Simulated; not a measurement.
**CH₄BFOSi: single points with varied inputs**

Aim: run CH₄BFOSi under a spread of inputs, and see what each costs and gives.

Program: an electronic-structure code, Gaussian basis. Level of theory: the settings change from run to run. These are calculated values, not measurements.

### 1 The geometry

The structure was relaxed beforehand with PBE0-D4 in a triple-zeta def2 set.

SMILES `F[SiH]1BCO1`, 9 atoms, charge 0, spin multiplicity 1.

Atoms are counted from 1 here; the program's logs count them from 0.

Bond lengths: F1–Si2 1.598 Å, Si2–B3 2.014 Å, Si2–O5 1.662 Å, Si2–H6 1.484 Å, B3–C4 1.571 Å, B3–H7 1.189 Å, C4–O5 1.459 Å, C4–H8 1.099 Å, C4–H9 1.100 Å. Angles: F1–Si2–B3 117.6°, F1–Si2–O5 112.3°, F1–Si2–H6 105.1°, B3–Si2–O5 79.2°, B3–Si2–H6 127.0°, O5–Si2–H6 113.0°, Si2–B3–C4 80.9°, Si2–B3–H7 148.9°, C4–B3–H7 130.2°, B3–C4–O5 102.3°, B3–C4–H8 113.9°, B3–C4–H9 113.7°, O5–C4–H8 110.2°, O5–C4–H9 110.2°, H8–C4–H9 106.5°, Si2–O5–C4 97.5°.

### 2 BHLYP/aug-cc-pVTZ

Set apart from the defaults: a grid of angular degree 23, the search for lower states set to full.

The input, in.yaml:

```yaml
crystal:
  periodic: [false, false, false]
  atoms:
    - {symbol: F, position_ang: [-1.061042, 2.261272, 0.027923]}
    - {symbol: Si, position_ang: [-0.041852, 1.155991, -0.513759]}
    - {symbol: B, position_ang: [0.759052, -0.111714, 0.830581]}
    - {symbol: C, position_ang: [-0.215099, -1.106171, 0.101525]}
    - {symbol: O, position_ang: [-0.808404, -0.259725, -0.927432]}
    - {symbol: H, position_ang: [0.649728, 1.796688, -1.659893]}
    - {symbol: H, position_ang: [1.515833, -0.299030, 1.727960]}
    - {symbol: H, position_ang: [0.289100, -1.967076, -0.358547]}
    - {symbol: H, position_ang: [-0.998715, -1.516634, 0.754542]}
basis:
  gaussian: {orbitals: aug-cc-pVTZ, final_grid: {core_spheres: 8, valence_spheres: 7, degree: 23}}
hamiltonian: {xc: {name: BHLYP}}
scf: {lower_state_search: full}
```

Started as:

```
dft run in.yaml --threads 2 --pin off --events-out ev --progress --plain --max-ram 4352MiB
```

Standard output:

```text
Functional definition: BHLYP
  name "BHLYP"
  cite "Becke, J. Chem. Phys. 98, 1372 (1993) doi:10.1063/1.464304"
  cite "Becke, Phys. Rev. A 38, 3098 (1988) doi:10.1103/PhysRevA.38.3098"
  cite "Lee, Yang & Parr, Phys. Rev. B 37, 785 (1988) doi:10.1103/PhysRevB.37.785"
  parameter a = 0.5
  exchange = (1 - a)*b88_x + a*exact_x
  correlation = lyp_c
1570 factors; their error is unknown
mean field evaluation 1: about -14415.0290 eV, gradient 5.6e1 eV
mean field evaluation 2: about -14413.4206 eV, gradient 6.6e1 eV
mean field evaluation 4: about -14420.7759 eV, gradient 3.2e0 eV
mean field evaluation 8: about -14420.7939 eV, gradient 4.1e-2 eV
mean field evaluation 16: about -14420.8892 eV, gradient 6.9e-5 eV
mean field -14420.88922545 eV, -529.9579042056 hartree, gradient 6.9e-5 eV, S^2 0.000000; 0 other end points of the search recorded, 0 dependent functions left out
reference -14420.88943299 eV, -529.9579118326 hartree; 23, 23 occupied and 303, 303 virtual orbitals, 1570 factors
Total energy: -14420.88943299 eV, -529.9579118326 hartree
```

Run time: 3.7 s. Hardware: 2 threads of Intel Xeon 6975P-C, shared host; peak memory 0.77 GiB.

### 3 PBE/x2c-TZVPPall

Set apart from the defaults: charge +1, multiplicity 2, D3(BJ) dispersion.

in.yaml: that of step 2 with these lines changed.

```diff
@@ -13,4 +13,6 @@
 basis:
-  gaussian: {orbitals: aug-cc-pVTZ, final_grid: {core_spheres: 8, valence_spheres: 7, degree: 23}}
-hamiltonian: {xc: {name: BHLYP}}
-scf: {lower_state_search: full}
+  gaussian: {orbitals: x2c-TZVPPall}
+total_charge: 1
+magnetization: {spin_polarized: true, initial_magnetization: 1}
+hamiltonian: {xc: {name: PBE}, dispersion: d3bj}
+output: {forces: true}
```

The command is unchanged.

Standard output:

```text
Functional definition: PBE
  name "PBE"
  cite "Perdew, Burke & Ernzerhof, Phys. Rev. Lett. 77, 3865 (1996) doi:10.1103/PhysRevLett.77.3865"
  parent pbe
  parameter kappa = 0.804
  parameter beta = 0.06672455060314922
  exchange = pbe_x(kappa = kappa, mu = beta*pi^2/3)
  correlation = pbe_c(beta = beta)
1195 factors; their error is unknown
mean field evaluation 1: about -14403.4888 eV, gradient 7.6e1 eV
mean field evaluation 2: about -14196.1738 eV, gradient 1.9e2 eV
mean field evaluation 4: about -14417.0860 eV, gradient 4.1e1 eV
mean field evaluation 8: about -14423.7854 eV, gradient 2.1e0 eV
mean field evaluation 16: about -14423.7882 eV, gradient 1.2e-2 eV
mean field evaluation 32: about -14422.9766 eV, gradient 7.7e0 eV
mean field -14423.78818734 eV, -530.0644390899 hartree, gradient 2.7e-5 eV, S^2 0.752860; 6 other end points of the search recorded, 0 dependent functions left out
the calculation of the forces begins
reference -14423.78822753 eV, -530.0644405669 hartree; 23, 22 occupied and 199, 200 virtual orbitals, 1195 factors
Total energy: -14423.95956116 eV, -530.0707369616 hartree
Relativity: scalar
Atom 0 at    -1.061042     2.261272     0.027923 Å, force     0.550961    -0.372117     0.097514 eV/Å
Atom 1 at    -0.041852     1.155991    -0.513759 Å, force    -2.161255     1.209789    -1.010199 eV/Å
Atom 2 at     0.759052    -0.111714     0.830581 Å, force     0.718551    -2.086733     1.990491 eV/Å
Atom 3 at    -0.215099    -1.106171     0.101525 Å, force     0.895786     0.723176    -0.839963 eV/Å
Atom 4 at    -0.808404    -0.259725    -0.927432 Å, force    -0.691809     0.128571    -0.586199 eV/Å
Atom 5 at     0.649728     1.796688    -1.659893 Å, force     0.649139    -0.089347    -0.159256 eV/Å
Atom 6 at     1.515833    -0.299030     1.727960 Å, force     0.135818     0.564201     0.012728 eV/Å
Atom 7 at     0.289100    -1.967076    -0.358547 Å, force     0.123843    -0.234579    -0.096839 eV/Å
Atom 8 at    -0.998715    -1.516634     0.754542 Å, force    -0.221033     0.157038     0.591724 eV/Å
Dipole moment:     0.716610    -0.504705     0.268322 e Å
```

Run time: 5.5 s. Hardware: 2 threads of Intel Xeon 6975P-C, shared host; peak memory 0.44 GiB.

Largest force 2.972 eV/Å, ⟨S²⟩ 0.753.

### 4 PBE0-DH/cc-pVTZ

Set apart from the defaults: relativity set to none, the search for lower states set to light.

in.yaml: that of step 3 with these lines changed.

```diff
@@ -13,6 +13,4 @@
 basis:
-  gaussian: {orbitals: x2c-TZVPPall}
-total_charge: 1
-magnetization: {spin_polarized: true, initial_magnetization: 1}
-hamiltonian: {xc: {name: PBE}, dispersion: d3bj}
-output: {forces: true}
+  gaussian: {orbitals: cc-pVTZ}
+hamiltonian: {xc: {name: PBE0-DH}, pseudopotentials: {relativity: none}}
+scf: {lower_state_search: light}
```

Same command.

Standard output:

```text
Functional definition: PBE0-DH
  name "PBE0-DH"
  cite "Brémond & Adamo, J. Chem. Phys. 135, 024106 (2011) doi:10.1063/1.3604569"
  cite "Perdew, Burke & Ernzerhof, Phys. Rev. Lett. 77, 3865 (1996) doi:10.1103/PhysRevLett.77.3865"
  parameter a = 1/2
  parameter c = 1/8
  exchange = (1 - a)*pbe_x + a*exact_x
  correlation = (1 - c)*pbe_c + c*(mp2_os + mp2_ss)
1229 factors; integrals over basis functions are off by at most 9.3e-4 eV
mean field evaluation 1: about -14404.8596 eV, gradient 4.8e1 eV
mean field evaluation 2: about -14405.0317 eV, gradient 4.9e1 eV
mean field evaluation 4: about -14409.1050 eV, gradient 5.8e0 eV
mean field evaluation 8: about -14409.1737 eV, gradient 5.0e-1 eV
mean field evaluation 16: about -14409.1742 eV, gradient 2.1e-4 eV
mean field -14409.17420518 eV, -529.5273851514 hartree, gradient 6.5e-6 eV, S^2 0.000000; 0 other end points of the search recorded, 0 dependent functions left out
9 core orbitals not correlated: weight in the atoms' cores, before any rotation towards them, 1.000 or more for the frozen orbitals, at most 0.000 for the correlated occupied ones
reference -14409.17422455 eV, -529.5273858632 hartree; 14, 14 occupied and 187, 187 virtual orbitals, 1229 factors
second order -28.39782302 eV of doubles, -0.00000000 eV of singles
Total energy: -14412.72395243 eV, -529.6578359566 hartree
```

Run time: 3.4 s. Hardware: 2 threads of Intel Xeon 6975P-C, shared host; peak memory 0.49 GiB.

### 5 HSE06/cc-pVTZ-DK

This run has D3(BJ) dispersion.

in.yaml: that of step 4 with these lines changed.

```diff
@@ -13,4 +13,3 @@
 basis:
-  gaussian: {orbitals: cc-pVTZ}
-hamiltonian: {xc: {name: PBE0-DH}, pseudopotentials: {relativity: none}}
-scf: {lower_state_search: light}
+  gaussian: {orbitals: cc-pVTZ-DK}
+hamiltonian: {xc: {name: HSE06}, dispersion: d3bj}
```

Launched as before.

Standard output:

```text
Functional definition: HSE06
  name "HSE06"
  cite "Heyd, Scuseria & Ernzerhof, J. Chem. Phys. 118, 8207 (2003) doi:10.1063/1.1564060"
  cite "Krukau, Vydrov, Izmaylov & Scuseria, J. Chem. Phys. 125, 224106 (2006) doi:10.1063/1.2404663"
  cite "Heyd & Scuseria, J. Chem. Phys. 120, 7274 (2004) doi:10.1063/1.1668634"
  cite "Ernzerhof & Perdew, J. Chem. Phys. 109, 3313 (1998) doi:10.1063/1.476928"
  cite "Perdew, Burke & Ernzerhof, Phys. Rev. Lett. 77, 3865 (1996) doi:10.1103/PhysRevLett.77.3865"
  parent pbe
  parameter a = 0.25
  parameter omega = 0.11/bohr
  # The whole range is PBE's own exchange, as in plane waves. The composition of these papers is wPBEh.
  exchange = pbe_x - a*pbe_x_sr(omega) + a*exact_x_sr(omega)
  correlation = pbe_c
1225 factors; their error is unknown
102 factors; integrals over basis functions are off by at most 3.2e-7 eV
mean field evaluation 1: about -14427.6211 eV, gradient 5.7e1 eV
mean field evaluation 2: about -14416.9878 eV, gradient 9.4e1 eV
mean field evaluation 4: about -14433.5674 eV, gradient 5.5e0 eV
mean field evaluation 8: about -14433.6176 eV, gradient 1.2e-1 eV
mean field evaluation 16: about -14433.6331 eV, gradient 4.9e-5 eV
mean field -14433.63309991 eV, -530.4262329537 hartree, gradient 4.9e-5 eV, S^2 0.000000; 0 other end points of the search recorded, 0 dependent functions left out
reference -14433.63313914 eV, -530.4262343956 hartree; 23, 23 occupied and 187, 187 virtual orbitals, 1225 factors
Total energy: -14433.74830361 eV, -530.4304666115 hartree
Relativity: scalar
```

Run time: 2 s. Hardware: 2 threads of Intel Xeon 6975P-C, shared host; peak memory 0.44 GiB.

### 6 LC-wPBE/6-31++G**

This run has charge -1, multiplicity 2, atoms shaken by 0.15 Å.

The input, in.yaml:

```yaml
crystal:
  periodic: [false, false, false]
  atoms:
    - {symbol: F, position_ang: [-1.153186, 2.337733, -0.124716]}
    - {symbol: Si, position_ang: [0.301155, 1.360411, -0.588872]}
    - {symbol: B, position_ang: [0.809268, -0.593964, 0.745092]}
    - {symbol: C, position_ang: [-0.337758, -1.227319, -0.170229]}
    - {symbol: O, position_ang: [-1.105151, -0.396701, -0.694933]}
    - {symbol: H, position_ang: [0.855628, 1.964643, -2.018135]}
    - {symbol: H, position_ang: [1.228902, -0.328306, 1.551767]}
    - {symbol: H, position_ang: [0.482582, -1.906971, -0.425385]}
    - {symbol: H, position_ang: [-0.994788, -1.450064, 0.785224]}
basis:
  gaussian: {orbitals: "6-31++G**"}
total_charge: -1
magnetization: {spin_polarized: true, initial_magnetization: 1}
hamiltonian: {xc: {name: LC-wPBE}}
```

Same command.

Standard output:

```text
Functional definition: LC-wPBE
  name "LC-wPBE"
  cite "Vydrov & Scuseria, J. Chem. Phys. 125, 234109 (2006) doi:10.1063/1.2409292"
  cite "Heyd & Scuseria, J. Chem. Phys. 120, 7274 (2004) doi:10.1063/1.1668634"
  cite "Ernzerhof & Perdew, J. Chem. Phys. 109, 3313 (1998) doi:10.1063/1.476928"
  cite "Perdew, Burke & Ernzerhof, Phys. Rev. Lett. 77, 3865 (1996) doi:10.1103/PhysRevLett.77.3865"
  parent pbe
  parameter omega = 0.4/bohr
  exchange = pbe_x_sr(omega) + exact_x_lr(omega)
  correlation = pbe_c
1152 factors; their error is unknown
440 factors; integrals over basis functions are off by at most 2.8e-5 eV
mean field evaluation 1: about -14404.8914 eV, gradient 2.4e1 eV
mean field evaluation 2: about -14405.2086 eV, gradient 2.8e1 eV
mean field evaluation 4: about -14408.5146 eV, gradient 1.9e0 eV
mean field evaluation 8: about -14408.5569 eV, gradient 2.1e-1 eV
mean field evaluation 16: about -14408.4937 eV, gradient 6.9e-3 eV
mean field evaluation 32: about -14408.4937 eV, gradient 5.0e-5 eV
mean field -14408.49374565 eV, -529.5023787249 hartree, gradient 3.3e-5 eV, S^2 0.757669; 2 other end points of the search recorded, 0 dependent functions left out
reference -14408.49374566 eV, -529.5023787253 hartree; 24, 23 occupied and 99, 100 virtual orbitals, 1152 factors
Total energy: -14408.49374566 eV, -529.5023787253 hartree
```

Run time: 6 s. Hardware: 2 threads of Intel Xeon 6975P-C, shared host; peak memory 0.44 GiB.

⟨S²⟩ 0.758.

(Continued in part 2 of 2.)
